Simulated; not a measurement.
# Ga₂Si (singlet): from a generated start to a stationary point

Aim: relax a generated start of Ga₂Si (singlet) and see which bonds hold.

The runs use an electronic-structure code, Gaussian basis; RKS PBE0/def2-TZVP.

## (1) The system as given

3 atoms, charge 0, spin multiplicity 1.

Atoms are counted from 1 here; the program's logs count them from 0.

Bond lengths: Ga1–Si2 2.556 Å, Si2–Ga3 2.556 Å. Angles: Ga1–Si2–Ga3 180.0°.

The start was built by rule and, where that kept it together, relaxed with GFN2-xTB. Sticks and bond lists go by distance. No spin-orbit coupling is included. 

## (2) Relaxation

File in.yaml:

```yaml
crystal:
  periodic: [false, false, false]
  atoms:
    - {symbol: Ga, position_ang: [0.000000, 0.000000, -2.555937]}
    - {symbol: Si, position_ang: [0.000000, 0.000000, 0.000000]}
    - {symbol: Ga, position_ang: [0.000000, 0.000000, 2.555937]}
basis:
  gaussian: {orbitals: def2-TZVP}
hamiltonian: {xc: pbe0}
relax: {f_tol: 0.004, max_steps: 80}
```

Command:

```console
> dft run in.yaml --threads 1 --pin off --events-out ev --progress --plain --max-ram 2176MiB
```

What it wrote, shortened:

```text
Functional definition: PBE0
  name "PBE0"
  cite "Adamo & Barone, J. Chem. Phys. 110, 6158 (1999) doi:10.1063/1.478522"
  cite "Perdew, Burke & Ernzerhof, Phys. Rev. Lett. 77, 3865 (1996) doi:10.1103/PhysRevLett.77.3865"
  parent pbe
[...]
1094 factors; their error is unknown
[...]
mean field -112613.91479287 eV, -4138.4850361849 hartree, gradient 2.4e-5 eV, S^2 0.000000; 7 other end points of the search recorded, 0 dependent functions left out
[...]
reference -112613.91481690 eV, -4138.4850370681 hartree; 38, 38 occupied and 95, 95 virtual orbitals, 1094 factors
relax step   1: F+E_penalty+E_count = -112613.91479287 eV  Δ(F+E_penalty+E_count) = +0.000e0 eV  max|allowed force component| = 3.154e-2 eV/Å  Δτ_max = 0.0000 Å  (159 SCF iters, accepted)
[...]
relax step   2: F+E_penalty+E_count = -112613.91495615 eV  Δ(F+E_penalty+E_count) = -1.633e-4 eV  max|allowed force component| = 4.029e-3 eV/Å  Δτ_max = 0.0046 Å  (37 SCF iters, accepted)
[...]
relax step   3: F+E_penalty+E_count = -112613.91495883 eV  Δ(F+E_penalty+E_count) = -2.680e-6 eV  max|allowed force component| = 3.579e-5 eV/Å  Δτ_max = 0.0007 Å  (27 SCF iters, accepted)
1094 factors; their error is unknown
[...]
mean field -112613.91495883 eV, -4138.4850422838 hartree, gradient 8.5e-6 eV, S^2 0.000000; 7 other end points of the search recorded, 0 dependent functions left out
[...]
reference -112613.91498285 eV, -4138.4850431665 hartree; 38, 38 occupied and 95, 95 virtual orbitals, 1094 factors
Total energy: -112613.91498285 eV, -4138.4850431665 hartree
Atom 0 at     0.000000    -0.000000    -2.550685 Å, force    -0.000000     0.000000    -0.000036 eV/Å
Atom 1 at    -0.000000     0.000000     0.000000 Å, force     0.000000    -0.000000    -0.000000 eV/Å
Atom 2 at     0.000000    -0.000000     2.550685 Å, force    -0.000000     0.000000     0.000036 eV/Å
Dipole moment:    -0.000000     0.000000     0.000000 e Å
```

Wall time 39 s (1 thread of Intel Xeon Platinum 8488C, shared host); peak memory 0.36 GiB.

Relaxation path:

```csv
step,energy from step 1 (eV),largest force component (eV/Å)
1,0.0000,0.0315
2,-0.0002,0.0040
3,-0.0002,0.0000
```

Bond lengths before and after, largest changes first:

```csv
bond,before (Å),after (Å),change (Å)
Si2–Ga3,2.556,2.551,-0.005
Ga1–Si2,2.556,2.551,-0.005
```

Mulliken charges at the end point, from the report:

```csv
atom,value (e)
Ga1,0.15
Si2,-0.30
Ga3,0.15
```

At the end: Bond lengths: Ga1–Si2 2.551 Å, Si2–Ga3 2.551 Å. Angles: Ga1–Si2–Ga3 180.0°.

## (3) Results

| quantity | value |
| --- | --- |
| steps | 3 |
| energy gained | 0.000 eV |
| shift from the start (rms) | 0.004 Å |
| total energy | -112613.9150 eV |
| dipole moment | 0.00 D |

The bonds of the start are those of the end. Si2–Ga3 went from 2.556 to 2.551 Å. No vibrations were run, so this is a stationary point, not a proven minimum, and this spin need not be the ground state's.
